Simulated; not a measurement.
# CH5Al2F: a spread of methods and bases, part 2 of 2

Gaussian basis; the settings change from run to run.

### Step 7. wB97M-V/6-31G

in.yaml

```yaml
crystal:
  periodic: [false, false, false]
  atoms:
    - {symbol: C, position_ang: [-0.301868, 0.945786, -1.465396]}
    - {symbol: Al, position_ang: [-0.305627, -0.652344, -0.334396]}
    - {symbol: Al, position_ang: [0.568583, -0.683874, 2.112642]}
    - {symbol: F, position_ang: [2.198410, -0.955373, 2.295497]}
    - {symbol: H, position_ang: [0.162689, 0.727477, -2.432799]}
    - {symbol: H, position_ang: [-1.334918, 1.243040, -1.681825]}
    - {symbol: H, position_ang: [0.207827, 1.806207, -1.028186]}
    - {symbol: H, position_ang: [-0.898510, -1.992019, -0.971641]}
    - {symbol: H, position_ang: [-0.208284, -0.485199, 3.489004]}
basis:
  gaussian: {orbitals: 6-31G}
hamiltonian: {xc: {name: wB97M-V}}
output: {forces: true}
```

Started as:

```bash
dft run in.yaml --threads 2 --pin off --events-out ev --progress --plain --max-ram 4352MiB
```

The log of the run (excerpt; [...] marks lines left out):

```text
Functional definition: wB97M-V
  name "wB97M-V"
  cite "Mardirossian & Head-Gordon, J. Chem. Phys. 144, 214110 (2016) doi:10.1063/1.4952647"
  cite "Becke, J. Chem. Phys. 107, 8554 (1997) doi:10.1063/1.475007"
  cite "Vydrov & Van Voorhis, J. Chem. Phys. 133, 244103 (2010) doi:10.1063/1.3521275"
  # Of w^i u^j: cxij and so on, Table III.
[...]
  gx(w, u) = 1 - cx + cx01*u + cx10*w
  gss(w, u) = css00 + css04*u^4 + css10*w + css20*w^2 + css43*w^4*u^3
  gos(w, u) = cos00 + cos10*w + (cos20 + cos21*u)*w^2 + (cos60 + cos61*u)*w^6
[...]
      + integral(e_c_pw_mod_opposite_spin*gos(b97_w_opposite, b97_u_opposite)) + vv10(b, c)
641 factors; integrals over basis functions are off by at most 2.1e-4 eV
278 factors; integrals over basis functions are off by at most 4.5e-6 eV
[...]
Total energy: -17025.72553857 eV, -625.6838730913 hartree
Atom 0 at    -0.301868     0.945786    -1.465396 Å, force    -0.013515     0.144269    -0.089026 eV/Å
Atom 1 at    -0.305627    -0.652344    -0.334396 Å, force     0.113687    -0.060273     0.405349 eV/Å
Atom 2 at     0.568583    -0.683874     2.112642 Å, force    -1.791606     0.270622    -0.653534 eV/Å
Atom 3 at     2.198410    -0.955373     2.295497 Å, force     1.819622    -0.303794     0.289672 eV/Å
Atom 4 at     0.162689     0.727477    -2.432799 Å, force     0.053393    -0.019770    -0.083279 eV/Å
Atom 5 at    -1.334918     1.243040    -1.681825 Å, force    -0.103517     0.041228    -0.023903 eV/Å
Atom 6 at     0.207827     1.806207    -1.028186 Å, force     0.046002     0.055333     0.041937 eV/Å
Atom 7 at    -0.898510    -1.992019    -0.971641 Å, force    -0.059050    -0.147193    -0.042488 eV/Å
Atom 8 at    -0.208284    -0.485199     3.489004 Å, force    -0.065016     0.019579     0.155274 eV/Å
Dipole moment:    -0.406829     0.192835    -0.258922 e Å
```

It took 8 s on 2 threads of Arm Neoverse V1, shared host.

Largest force 1.926 eV/Å, dipole 2.49 D.

### Step 8. B97M-V/6-31G

in.yaml: that of step 7 with these lines changed.

```diff
@@ -14,3 +14,3 @@
   gaussian: {orbitals: 6-31G}
-hamiltonian: {xc: {name: wB97M-V}}
+hamiltonian: {xc: {name: B97M-V}}
 output: {forces: true}
```

The command is unchanged.

The log of the run (excerpt; [...] marks lines left out):

```text
Functional definition: B97M-V
  name "B97M-V"
  cite "Mardirossian & Head-Gordon, J. Chem. Phys. 142, 074111 (2015) doi:10.1063/1.4907719"
  cite "Becke, J. Chem. Phys. 107, 8554 (1997) doi:10.1063/1.475007"
  cite "Vydrov & Van Voorhis, J. Chem. Phys. 133, 244103 (2010) doi:10.1063/1.3521275"
  # Of w^i u^j: cxij and so on, Table III.
[...]
  gx(w, u) = cx00 + cx01*u + cx02*u^2 + (cx10 + cx11*u)*w
  gss(w, u) = css00 + css02*u^2 + css10*w + (css32*w^3 + css42*w^4)*u^2
  gos(w, u) = cos00 + cos01*u + cos03*u^3 + cos10*w + cos32*w^3*u^2
[...]
      + integral(e_c_pw_mod_opposite_spin*gos(b97_w_opposite, b97_u_opposite)) + vv10(b, c)
641 factors; integrals over basis functions are off by at most 2.1e-4 eV
[...]
mean field -17024.39829286 eV, -625.6350977109 hartree, gradient 6.2e-5 eV, S^2 0.000000; 0 other end points of the search recorded, 0 dependent functions left out
[...]
Total energy: -17024.39837188 eV, -625.6351006148 hartree
Atom 0 at    -0.301868     0.945786    -1.465396 Å, force    -0.006075     0.164505    -0.107006 eV/Å
Atom 1 at    -0.305627    -0.652344    -0.334396 Å, force     0.092194    -0.045871     0.347241 eV/Å
Atom 2 at     0.568583    -0.683874     2.112642 Å, force    -1.576691     0.228465    -0.546145 eV/Å
Atom 3 at     2.198410    -0.955373     2.295497 Å, force     1.682231    -0.279163     0.270742 eV/Å
Atom 4 at     0.162689     0.727477    -2.432799 Å, force     0.012315     0.026714    -0.028552 eV/Å
Atom 5 at    -1.334918     1.243040    -1.681825 Å, force    -0.022403     0.046944    -0.029279 eV/Å
Atom 6 at     0.207827     1.806207    -1.028186 Å, force    -0.007237     0.006458    -0.026095 eV/Å
Atom 7 at    -0.898510    -1.992019    -0.971641 Å, force    -0.078772    -0.176941    -0.075138 eV/Å
Atom 8 at    -0.208284    -0.485199     3.489004 Å, force    -0.095563     0.028887     0.194232 eV/Å
Dipole moment:    -0.365031     0.208488    -0.270213 e Å
```

It took 6 s on 2 threads of Arm Neoverse V1, shared host.

Largest force 1.727 eV/Å, dipole 2.40 D.

### Step 9. SPW92/ANO-RCC-VTZP

This run has atoms shaken by 0.08 Å.

in.yaml

```yaml
crystal:
  periodic: [false, false, false]
  atoms:
    - {symbol: C, position_ang: [-0.317852, 0.756520, -1.529874]}
    - {symbol: Al, position_ang: [-0.260999, -0.721633, -0.259971]}
    - {symbol: Al, position_ang: [0.403339, -0.557612, 2.008447]}
    - {symbol: F, position_ang: [2.227073, -0.823337, 2.246578]}
    - {symbol: H, position_ang: [0.168807, 0.728983, -2.488349]}
    - {symbol: H, position_ang: [-1.352515, 1.142558, -1.751160]}
    - {symbol: H, position_ang: [0.280772, 1.856265, -1.104333]}
    - {symbol: H, position_ang: [-0.852669, -2.018495, -0.888075]}
    - {symbol: H, position_ang: [0.027074, -0.468195, 3.517148]}
basis:
  gaussian: {orbitals: ANO-RCC-VTZP}
hamiltonian: {xc: {name: SPW92}}
output: {forces: true}
```

The command is unchanged.

The log of the run (excerpt; [...] marks lines left out):

```text
Functional definition: SPW92
  name "SPW92"
  cite "Dirac, Proc. Camb. Phil. Soc. 26, 376 (1930) doi:10.1017/S0305004100016108"
  cite "Slater, Phys. Rev. 81, 385 (1951) doi:10.1103/PhysRev.81.385"
  cite "Perdew & Wang, Phys. Rev. B 45, 13244 (1992) doi:10.1103/PhysRevB.45.13244"
[...]
1445 factors; their error is unknown
[...]
mean field -16972.56485873 eV, -623.7302541405 hartree, gradient 4.8e-5 eV, S^2 0.000000; 0 other end points of the search recorded, 0 dependent functions left out
[...]
reference -16972.56492678 eV, -623.7302566416 hartree; 23, 23 occupied and 175, 175 virtual orbitals, 1445 factors
Total energy: -16972.56492678 eV, -623.7302566416 hartree
Relativity: scalar
Atom 0 at    -0.317852     0.756520    -1.529874 Å, force     1.023487     3.959228     1.742778 eV/Å
Atom 1 at    -0.260999    -0.721633    -0.259971 Å, force    -0.486174     0.637694    -1.892359 eV/Å
Atom 2 at     0.403339    -0.557612     2.008447 Å, force     3.704399    -0.468473     1.954951 eV/Å
Atom 3 at     2.227073    -0.823337     2.246578 Å, force    -2.587907     0.386090    -0.761895 eV/Å
Atom 4 at     0.168807     0.728983    -2.488349 Å, force     0.355358    -0.648830    -0.841798 eV/Å
Atom 5 at    -1.352515     1.142558    -1.751160 Å, force     0.446835    -0.385429     0.270524 eV/Å
Atom 6 at     0.280772     1.856265    -1.104333 Å, force    -1.699037    -2.980363    -0.785851 eV/Å
Atom 7 at    -0.852669    -2.018495    -0.888075 Å, force    -0.141939    -0.651284    -0.054221 eV/Å
Atom 8 at     0.027074    -0.468195     3.517148 Å, force    -0.615023     0.151368     0.367871 eV/Å
Dipole moment:    -0.583458     0.208483    -0.350290 e Å
```

It took 6 s on 2 threads of Arm Neoverse V1, shared host; peak memory 0.31 GiB.

Largest force 4.445 eV/Å, dipole 3.42 D.

### Step 10. B97M-V/def2-SVPD

Options: charge -1, multiplicity 2.

in.yaml

```yaml
crystal:
  periodic: [false, false, false]
  atoms:
    - {symbol: C, position_ang: [-0.301868, 0.945786, -1.465396]}
    - {symbol: Al, position_ang: [-0.305627, -0.652344, -0.334396]}
    - {symbol: Al, position_ang: [0.568583, -0.683874, 2.112642]}
    - {symbol: F, position_ang: [2.198410, -0.955373, 2.295497]}
    - {symbol: H, position_ang: [0.162689, 0.727477, -2.432799]}
    - {symbol: H, position_ang: [-1.334918, 1.243040, -1.681825]}
    - {symbol: H, position_ang: [0.207827, 1.806207, -1.028186]}
    - {symbol: H, position_ang: [-0.898510, -1.992019, -0.971641]}
    - {symbol: H, position_ang: [-0.208284, -0.485199, 3.489004]}
basis:
  gaussian: {orbitals: def2-SVPD}
total_charge: -1
magnetization: {spin_polarized: true, initial_magnetization: 1}
hamiltonian: {xc: {name: B97M-V}}
output: {forces: true}
```

Launched as before.

The log of the run (excerpt; [...] marks lines left out):

```text
Functional definition: B97M-V
  name "B97M-V"
  cite "Mardirossian & Head-Gordon, J. Chem. Phys. 142, 074111 (2015) doi:10.1063/1.4907719"
  cite "Becke, J. Chem. Phys. 107, 8554 (1997) doi:10.1063/1.475007"
  cite "Vydrov & Van Voorhis, J. Chem. Phys. 133, 244103 (2010) doi:10.1063/1.3521275"
  # Of w^i u^j: cxij and so on, Table III.
[...]
  gx(w, u) = cx00 + cx01*u + cx02*u^2 + (cx10 + cx11*u)*w
  gss(w, u) = css00 + css02*u^2 + css10*w + (css32*w^3 + css42*w^4)*u^2
  gos(w, u) = cos00 + cos01*u + cos03*u^3 + cos10*w + cos32*w^3*u^2
[...]
      + integral(e_c_pw_mod_opposite_spin*gos(b97_w_opposite, b97_u_opposite)) + vv10(b, c)
1132 factors; their error is unknown
[...]
mean field -17020.24508137 eV, -625.4824700039 hartree, gradient 1.0e-5 eV, S^2 0.753295; 4 other end points of the search recorded, 0 dependent functions left out
[...]
Total energy: -17020.24516804 eV, -625.4824731891 hartree
Atom 0 at    -0.301868     0.945786    -1.465396 Å, force     0.003099     0.016851    -0.427451 eV/Å
Atom 1 at    -0.305627    -0.652344    -0.334396 Å, force     0.222492    -0.232158     1.285490 eV/Å
Atom 2 at     0.568583    -0.683874     2.112642 Å, force    -1.569059     0.031825    -1.583608 eV/Å
Atom 3 at     2.198410    -0.955373     2.295497 Å, force     1.480379     0.050527     0.616049 eV/Å
Atom 4 at     0.162689     0.727477    -2.432799 Å, force     0.114534     0.133935    -0.272483 eV/Å
Atom 5 at    -1.334918     1.243040    -1.681825 Å, force    -0.069717     0.129897    -0.017866 eV/Å
Atom 6 at     0.207827     1.806207    -1.028186 Å, force     0.084885     0.177756     0.067495 eV/Å
Atom 7 at    -0.898510    -1.992019    -0.971641 Å, force    -0.321830    -0.197236    -0.212559 eV/Å
Atom 8 at    -0.208284    -0.485199     3.489004 Å, force     0.055218    -0.111397     0.544934 eV/Å
Dipole moment:     0.238243     0.390174    -0.032543 e Å
```

Wall time 34 s (2 threads of Arm Neoverse V1, shared host); peak memory 0.49 GiB.

Largest force 2.230 eV/Å, ⟨S²⟩ 0.753.

### Step 11. The runs in one table

| level | charge | multiplicity | geometry | functions | energy (eV) | time |
| --- | --- | --- | --- | --- | --- | --- |
| wPBEh/def2-TZVPP | 0 | 1 | relaxed | 216 | -17023.840 | 3.6 s |
| rPW86-PBE/6-31G | 0 | 3 | relaxed | 54 | -17047.124 | 5 s |
| CCSD/def2-SVPD | 0 | 1 | relaxed | 131 | -17014.566 | 7.5 s |
| PBE-QIDH/def2-mTZVP | -1 | 2 | relaxed | 97 | -17015.638 | 14 s |
| SPW92/pcseg-2 | 0 | 1 | relaxed | 198 | -16947.519 | 15 s |
| wB97M-V/6-31G | 0 | 1 | relaxed | 54 | -17025.726 | 8 s |
| B97M-V/6-31G | 0 | 1 | relaxed | 54 | -17024.398 | 6 s |
| SPW92/ANO-RCC-VTZP | 0 | 1 | shaken | 198 | -16972.565 | 6 s |
| B97M-V/def2-SVPD | -1 | 2 | relaxed | 131 | -17020.245 | 34 s |

### Step 12. Results

The summary covers parts 1 to 2.

| quantity | value |
| --- | --- |
| runs | 9 |
| quickest | wPBEh/def2-TZVPP, 3.6 s |
| slowest | B97M-V/def2-SVPD, 34 s |
| spread of total energies, same state and geometry | 78.2 eV |
| dipole, same state and geometry | 2.16 to 2.49 D |

**Reading.** Run time spans a factor of 9, from wPBEh/def2-TZVPP to B97M-V/def2-SVPD. The jobs differ in tasks and options as well as level. The totals spread over 78 eV; they can't be compared across methods or bases. Some of these runs are scalar-relativistic and others not, which shifts the totals of all-electron atoms past neon by eV; core potentials, where a basis has them, take the core out of the total altogether. At the PBE0-D4/def2-TZVP geometry and in the same state, runs without warnings or point charges leave forces up to 1.93 eV/Å (wB97M-V/6-31G), against 4.4 eV/Å where the atoms were moved. At that geometry and state the dipole changes by 15 % between the lowest and highest value.
